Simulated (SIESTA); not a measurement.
TlBi in SIESTA: convergence with Tolerance

The system is TlBi.

```
CELL_PARAMETERS angstrom
3.99171 0.00000 0.00000
0.00000 3.99171 0.00000
0.00000 0.00000 3.99171
ATOMIC_POSITIONS crystal
Bi 0.50825 0.50698 0.50864
Tl 0.99286 0.99573 0.00603
```

The cell comes from a database or a generator and needn't be the stable form of this composition.

The cell isn't the ideal one: atoms moved at random, drawn with an rms of 0.05 Å.

- Program: SIESTA 5.4.2
- Task: single point
- Functional: PBEsol
- Potentials or basis: PseudoDojo 0.4 standard (PBEsol files)
- Basis: DZP (energy shift 0.002 Ry; radii capped at 9.5 bohr)
- Grid cutoff: 500 Ry
- Energy shift: 0.002 Ry
- k mesh: 5 × 5 × 5
- Occupations: fermi-dirac, width 0.05 eV
- Spin: no spin polarisation

These are the settings of the first run; the series varies Tolerance, with any setting tied to it.

Hardware: 1 thread of Arm Neoverse V1, on a shared host.

| Tolerance | energy less the tightest run, at zero smearing (meV/atom) | pressure (GPa) | largest force (eV/Å) | SCF cycles | CPU time (s) | peak memory (GiB) |
| --- | --- | --- | --- | --- | --- | --- |
| 0.1 | 14.45 | -1.89 | 0.094 | 2 | 22 | 0.28 |
| 0.01 | 0.01 | -1.85 | 0.095 | 5 | 31 | 0.28 |
| 0.001 | 0.00 | -1.85 | 0.096 | 7 | 36 | 0.28 |
| 0.0001 | 0.00 | -1.85 | 0.096 | 9 | 42 | 0.28 |
| 1e-05 | 0.00 | -1.85 | 0.096 | 9 | 42 | 0.28 |
| 1e-06 | 0.00 | -1.85 | 0.096 | 12 | 50 | 0.28 |

Against the tightest run, the energy stays within 1 meV/atom from 0.01 on; the pressure stays within 0.1 GPa from 0.1 on; the largest force stays within 0.005 eV/Å from 0.1 on. The tightest run that finished is the yardstick and may itself not be fully converged.

Caveat, for the tightest run too: semicore shells carry a single zeta, which can move pressures by several GPa and volumes by a few percent; the basis of atomic orbitals isn't converged, which shifts pressures, moduli and gaps.
